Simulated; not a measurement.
Program: an electronic-structure code.

Input:

```yaml
crystal:
  lattice:
    - [0.0, 5.6537, 5.6537]
    - [5.6537, 0.0, 5.6537]
    - [5.6537, 5.6537, 0.0]
  atoms:
    - { symbol: Ga, position: [0.03069257, 0.035286, -0.04555738] }
    - { symbol: As, position: [0.16695398, 0.14263317, 0.08318431] }
    - { symbol: Ga, position: [-0.01615924, 0.00051272, 0.43960867] }
    - { symbol: As, position: [0.08937873, 0.13628166, 0.59630014] }
    - { symbol: Ga, position: [0.04956781, 0.52168679, -0.06274419] }
    - { symbol: As, position: [0.14691961, 0.65669005, 0.08710253] }
    - { symbol: Ga, position: [0.04758557, 0.50319604, 0.45676682] }
    - { symbol: As, position: [0.13569058, 0.64505387, 0.58586419] }
    - { symbol: Ga, position: [0.54428277, 0.01289622, -0.00888959] }
    - { symbol: As, position: [0.666186, 0.18132885, 0.09894359] }
    - { symbol: Ga, position: [0.46135407, 0.00955477, 0.44665985] }
    - { symbol: As, position: [0.61925414, 0.13988293, 0.56909714] }
    - { symbol: Ga, position: [0.50123599, 0.57168822, -0.00651878] }
    - { symbol: As, position: [0.65766221, 0.6476296, 0.12036206] }
    - { symbol: Ga, position: [0.51351619, 0.51652668, 0.48738196] }
    - { symbol: As, position: [0.65954662, 0.64947289, 0.60474188] }
    - { symbol: Cu, position: [0.68594244, 0.29033977, 0.71655477] }
basis:
  ecutwfc: 420.0
kpoints:
  mp_grid: { grid: [2, 2, 2] }
hamiltonian:
  xc: pbesol
  pseudopotentials: { kind: paw, paw: { folder: soft_1 } }
scf:
  occupations: { method: fermi_dirac, width: 0.05 }
  lower_state_search: "off"
  max_iter: 65
md:
  timestep: 3
  n_steps: 25
  ensemble: nvt_nose_hoover
  temperature: 840.0
  initial_velocities: maxwell_boltzmann
  seed: 848190
  nose_hoover: { tau: 100.0, chain_length: 5 }
  masses: [{ species: Ga, mass: 0.0 }]
```

Run as:

```bash
$ dft run input.yaml --threads 2 --pin off --max-ram 5120MiB --backend cpu --events-out ev --progress --plain --runs-dir out
```

Q: Does this input run?

A: The program refused the input.

```
Error: invalid value for `md.masses[].mass`: must be finite and > 0; got 0 u
```

Timing: the PBEsol dynamics run behind this (17 atoms in its input) lasted 0.03 s of wall time on 2 threads of Arm Neoverse V1. The host was shared, so the time is rough. The program was a development build.
